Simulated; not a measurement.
# Sm2ZnTe3: one candidate of a structure search, part 4 of 4

Where does this trial cell of Sm2ZnTe3 go when cell and atoms are let free, and does the end survive a random kick?

DFT PBE, scalar-relativistic, plane waves, PAW; 4f electrons in the core of a trivalent norm-conserving potential. The steps go on from the part before.

**8. Random kick, then relaxation**

Atoms are moved at random (σ = 0.05 Å a coordinate) and the cell is strained at random (σ = 1.5 % a component).

Contents of input.yaml:

```yaml
crystal:
  lattice:
    - [4.0133274162, 2.2779682055, 3.8547000313]
    - [-3.9078292484, 2.2578541322, 3.7560387359]
    - [0.0706595711, -9.1165334553, 7.6379737137]
  atoms:
    - { symbol: Sm, position: [0.6628975044, 0.6602471836, 0.3326280402] }
    - { symbol: Sm, position: [0.6676799805, 0.6767096243, 0.8348224982] }
    - { symbol: Sm, position: [0.3413467152, 0.3497805389, 0.1627771495] }
    - { symbol: Sm, position: [0.3191956612, 0.3374996036, 0.6679818874] }
    - { symbol: Zn, position: [-0.0062747646, -0.0038549873, 0.0033627659] }
    - { symbol: Zn, position: [0.0009001132, -0.0143818057, 0.4982718912] }
    - { symbol: Te, position: [-0.0024991836, 0.495211249, 0.4966685473] }
    - { symbol: Te, position: [-0.0117309103, 0.5032943707, 0.0077906336] }
    - { symbol: Te, position: [0.5184279122, 0.006808915, 0.4963117361] }
    - { symbol: Te, position: [0.5022820793, 0.9848798495, 0.006046628] }
    - { symbol: Te, position: [-0.0061512602, -0.0033946847, 0.2434226547] }
    - { symbol: Te, position: [0.0139261527, 0.0072001432, 0.7499155678] }
basis:
  ecutwfc: 690
kpoints:
  mp_grid: { grid: [4, 4, 2] }
hamiltonian:
  xc: pbe
  pseudopotentials:
    kind: paw
    paw: { Sm: "pseudopotentials/pbe/nc/lanthanide_3plus/Sm.nc.paw" }
scf:
  occupations: { method: gaussian, width: 0.2 }
  lower_state_search: "off"
output:
  forces: true
  stress: true
  eigenvalues: true
relax:
  adjacent_minimum: "off"
  f_tol: 0.025
  max_steps: 60
  cell: { stress_tol: 0.25 }
```

On the command line:

```
$ dft run input.yaml --threads 1 --pin off --max-ram 2560MiB --backend cpu --events-out ev --progress --plain --runs-dir out
```

Log:

```text
Warning: RAYON_NUM_THREADS=1 ignored (pool sized by the plan → 1); use --threads N
Sm: read from a norm-conserving record beside PAW files; such a site has no one-centre terms, and under a hybrid no exact exchange with its core (scaled_semilocal), whatever hamiltonian.pseudopotentials.frozen_core_exchange says
Engine: dft, aarch64-unknown-linux-gnu
Pseudopotentials: kind: paw
Pseudopotential: Sm, nc, valence charge 11, recommended cutoff 680.284656 eV (normal), <dir>
Pseudopotential: Zn, paw, valence charge 12, recommended cutoff 420 eV (normal), Zn.paw
Pseudopotential: Te, paw, valence charge 16, recommended cutoff 420 eV (normal), Te.paw
Functional definition: PBE
  parameter kappa = 0.804
  parameter beta = 0.06672455060314922
  exchange = pbe_x(kappa = kappa, mu = beta*pi^2/3)
  correlation = pbe_c(beta = beta)
Crystal: 12 atoms, lattice volume = 411.945 Å³
Basis set: ecut = 690 eV, 16937 PW (Γ), exchange–correlation on 108×108×216 points (8 copies of the dense FFT grid, shifted against one another)
Bands: 99, of which v1, the nominal top of the filled ones, is band 82 counted from 1 (81 counted from 0)
Symmetry: 1 space group operations
Space group: P1 (ITA 1), of the structure as read, at distance tolerance 7.4e-5 Å
k-points: 20 of 32 (time reversal used)
Non-local potential: Sm, projectors of the file, l = 0: 2, l = 1: 2, l = 2: 2, l = 3: 1
Non-local potential: Zn, projectors of the file, l = 0: 2, l = 1: 2, l = 2: 3, l = 3: 1
Non-local potential: Te, projectors of the file, l = 0: 2, l = 1: 2, l = 2: 2, l = 3: 2
PAW form: soft (Blöchl's): semilocal exchange-correlation on the pseudo side does not see the compensation charge
PAW one-centre angular grid: Zn, 590 points (default); XC on 64 Gauss nodes
PAW one-centre angular grid: Te, 590 points (default); XC on 64 Gauss nodes
Initial density: superposition of atomic densities (chi_scale 0.1, normalization cell, long waves kept (reshape's long-wave potential 0.03 eV rms))
Initial wavefunctions: pseudopotential atomic-orbital guess
Functional: x = pbe(κ = 0.804, μ = 0.2195149727645171), c = pbe(β = 0.06672455060314922)
SCF iter   1: F=—  HF=-52888.723796 eV  |F-HF|=—  |Δ(HF+E_count)|=         —  Δρ=4.08e-2  dr2=2.37e1  ethr=3.10e-3  ⟨swp⟩=6.0  Hψ=8201  notcnv=0
preconditioner: auto → Kerker (q_TF=auto, 2.340 Å⁻¹)  [metal: Δε(μ)=0.012 eV  Ē_g=5.945 eV  σ=0.200 eV  W_gap=0.03  n_scr=92 (ndim 8)  ℏωp=15.5 eV  f_vac=0.000  D(μ)=10.90/eV (n_scr^D=66)]
SCF iter   2: F=—  HF=-52885.185983 eV  |F-HF|=—  |Δ(HF+E_count)|=    3.54e0  Δρ=1.82e-2  dr2=3.52e0  ethr=3.10e-3  ⟨swp⟩=3.0  Hψ=3084  notcnv=0  defer=98
SCF iter   3: F=—  HF=-52884.499002 eV  |F-HF|=—  |Δ(HF+E_count)|=   6.87e-1  Δρ=6.91e-3  dr2=4.30e-1  ethr=2.15e-3  ⟨swp⟩=3.0  Hψ=3148  notcnv=0  defer=90
SCF iter   4: F=—  HF=-52884.449298 eV  |F-HF|=—  |Δ(HF+E_count)|=   4.97e-2  Δρ=4.41e-3  dr2=7.32e-2  ethr=2.62e-4  ⟨swp⟩=2.1  Hψ=2859  notcnv=0  defer=84
SCF iter   5: F=—  HF=-52884.424988 eV  |F-HF|=—  |Δ(HF+E_count)|=   2.43e-2  Δρ=1.52e-3  dr2=2.05e-2  ethr=4.46e-5  ⟨swp⟩=2.0  Hψ=2844  notcnv=0  defer=84
SCF iter   6: F=—  HF=-52884.425807 eV  |F-HF|=—  |Δ(HF+E_count)|=   8.19e-4  Δρ=6.90e-4  dr2=4.66e-3  ethr=1.25e-5  ⟨swp⟩=2.0  Hψ=2915  notcnv=0  defer=84
SCF iter   7: F=—  HF=-52884.426441 eV  |F-HF|=—  |Δ(HF+E_count)|=   6.34e-4  Δρ=2.09e-4  dr2=4.09e-4  ethr=2.84e-6  ⟨swp⟩=2.0  Hψ=2783  notcnv=0  defer=84
SCF iter   8: F=—  HF=-52884.426495 eV  |F-HF|=—  |Δ(HF+E_count)|=   5.42e-5  Δρ=9.06e-5  dr2=6.36e-5  ethr=2.49e-7  ⟨swp⟩=2.0  Hψ=2732  notcnv=0  defer=84
SCF iter   9: F=—  HF=-52884.426530 eV  |F-HF|=—  |Δ(HF+E_count)|=   3.46e-5  Δρ=2.73e-5  dr2=8.57e-6  ethr=3.88e-8  ⟨swp⟩=2.0  Hψ=2575  notcnv=0  defer=84
SCF iter  10: F=—  HF=-52884.426530 eV  |F-HF|=—  |Δ(HF+E_count)|=   1.87e-7  Δρ=2.41e-5  dr2=3.60e-6  ethr=5.23e-9  ⟨swp⟩=2.0  Hψ=2854  notcnv=0  defer=84
[... 3 lines left out ...]
SCF 1 converged in 13 iterations: F = -52884.426529 eV  dr2 = 7.71e-8
relax step   1: F+E_penalty+E_count = -52884.42652889 eV  Δ(F+E_penalty+E_count) = +0.000e0 eV  max|allowed force component| = 8.469e-1 eV/Å  Δτ_max = 0.0000 Å  P = -0.267 GPa  Ω = 411.945 Å³  (13 SCF iters, dr2 threshold 1.00e-7 eV, accepted)
Crystal: 12 atoms, lattice volume = 399.675 Å³
Basis set: ecut = 690 eV, 16433 PW (Γ), exchange–correlation on 108×108×216 points (8 copies of the dense FFT grid, shifted against one another)
Initial density: handed on by an earlier stage of this run
Initial wavefunctions: those handed on with the density
iter 1 solved again at ethr=9.87e-4 eV; its pass at ethr=3.10e-3 eV (dr2=1.62e0 eV) is discarded
SCF iter   1: F=—  HF=-52884.756366 eV  |F-HF|=—  |Δ(HF+E_count)|=         —  Δρ=1.06e-2  dr2=1.66e0  ethr=9.87e-4  ⟨swp⟩=1.4  Hψ=9971  notcnv=0
preconditioner: auto → Kerker (q_TF=auto, 2.352 Å⁻¹)  [metal: Δε(μ)=0.020 eV  Ē_g=6.769 eV  σ=0.200 eV  W_gap=0.06  n_scr=90 (ndim 8)  ℏωp=15.8 eV  f_vac=0.000  D(μ)=8.18/eV (n_scr^D=46)]
SCF iter   2: F=—  HF=-52884.603137 eV  |F-HF|=—  |Δ(HF+E_count)|=   1.53e-1  Δρ=4.70e-3  dr2=2.13e-1  ethr=9.87e-4  ⟨swp⟩=1.2  Hψ=1984  notcnv=0
SCF iter   3: F=—  HF=-52884.567592 eV  |F-HF|=—  |Δ(HF+E_count)|=   3.55e-2  Δρ=1.90e-3  dr2=3.89e-2  ethr=1.30e-4  ⟨swp⟩=2.1  Hψ=2894  notcnv=0  defer=1
SCF iter   4: F=—  HF=-52884.564096 eV  |F-HF|=—  |Δ(HF+E_count)|=   3.50e-3  Δρ=1.46e-3  dr2=8.60e-3  ethr=2.37e-5  ⟨swp⟩=2.0  Hψ=2814  notcnv=0  defer=1
SCF iter   5: F=—  HF=-52884.560391 eV  |F-HF|=—  |Δ(HF+E_count)|=   3.70e-3  Δρ=4.48e-4  dr2=3.02e-3  ethr=5.24e-6  ⟨swp⟩=3.0  Hψ=2902  notcnv=0  defer=1
SCF iter   6: F=—  HF=-52884.560000 eV  |F-HF|=—  |Δ(HF+E_count)|=   3.91e-4  Δρ=1.36e-4  dr2=4.00e-4  ethr=1.84e-6  ⟨swp⟩=2.0  Hψ=2556  notcnv=0  defer=1
SCF iter   7: F=—  HF=-52884.560016 eV  |F-HF|=—  |Δ(HF+E_count)|=   1.65e-5  Δρ=5.18e-5  dr2=6.60e-5  ethr=2.44e-7  ⟨swp⟩=2.0  Hψ=2692  notcnv=0  defer=1
SCF iter   8: F=—  HF=-52884.560013 eV  |F-HF|=—  |Δ(HF+E_count)|=   3.07e-6  Δρ=2.24e-5  dr2=8.51e-6  ethr=4.02e-8  ⟨swp⟩=2.0  Hψ=2677  notcnv=0  defer=1
SCF iter   9: F=—  HF=-52884.560014 eV  |F-HF|=—  |Δ(HF+E_count)|=   1.97e-7  Δρ=2.30e-5  dr2=2.52e-6  ethr=5.19e-9  ⟨swp⟩=2.0  Hψ=2768  notcnv=0  defer=1
```

Run time: 9 min. Hardware: 1 thread of Arm Neoverse V1, shared host.

The run hit its time limit, so its numbers aren't used.

**9. What came out**

The summary covers parts 1 to 4. Changes of volume or cell count from the first structure of part 1.

| quantity | value |
| --- | --- |
| symmetry at the end (tolerance 0.05 Å) | space group R-3m (No. 166) |
| conventional cell | a = 7.862 Å, b = 7.862 Å, c = 11.222 Å, α = 90.00°, β = 90.00°, γ = 120.00° |
| volume | 33.37 Å³/atom |
| energy over the elements | -0.48 eV/atom |
| gap on the mesh | none (metal) |

In words: The space group R-3m (No. 166) is kept, and the volume per atom grows by 17.1 % from the first guess. It lies below the elements, which doesn't yet make it stable: competing phases were not computed in this session. No finished test with a distortion of lower symmetry is shown, so the end may be a saddle point. The runs treat Sm, Te without spin-orbit coupling. The lanthanide's 4f electrons sit in the core of its potential, so it is trivalent by construction and shows no f bands or moments.

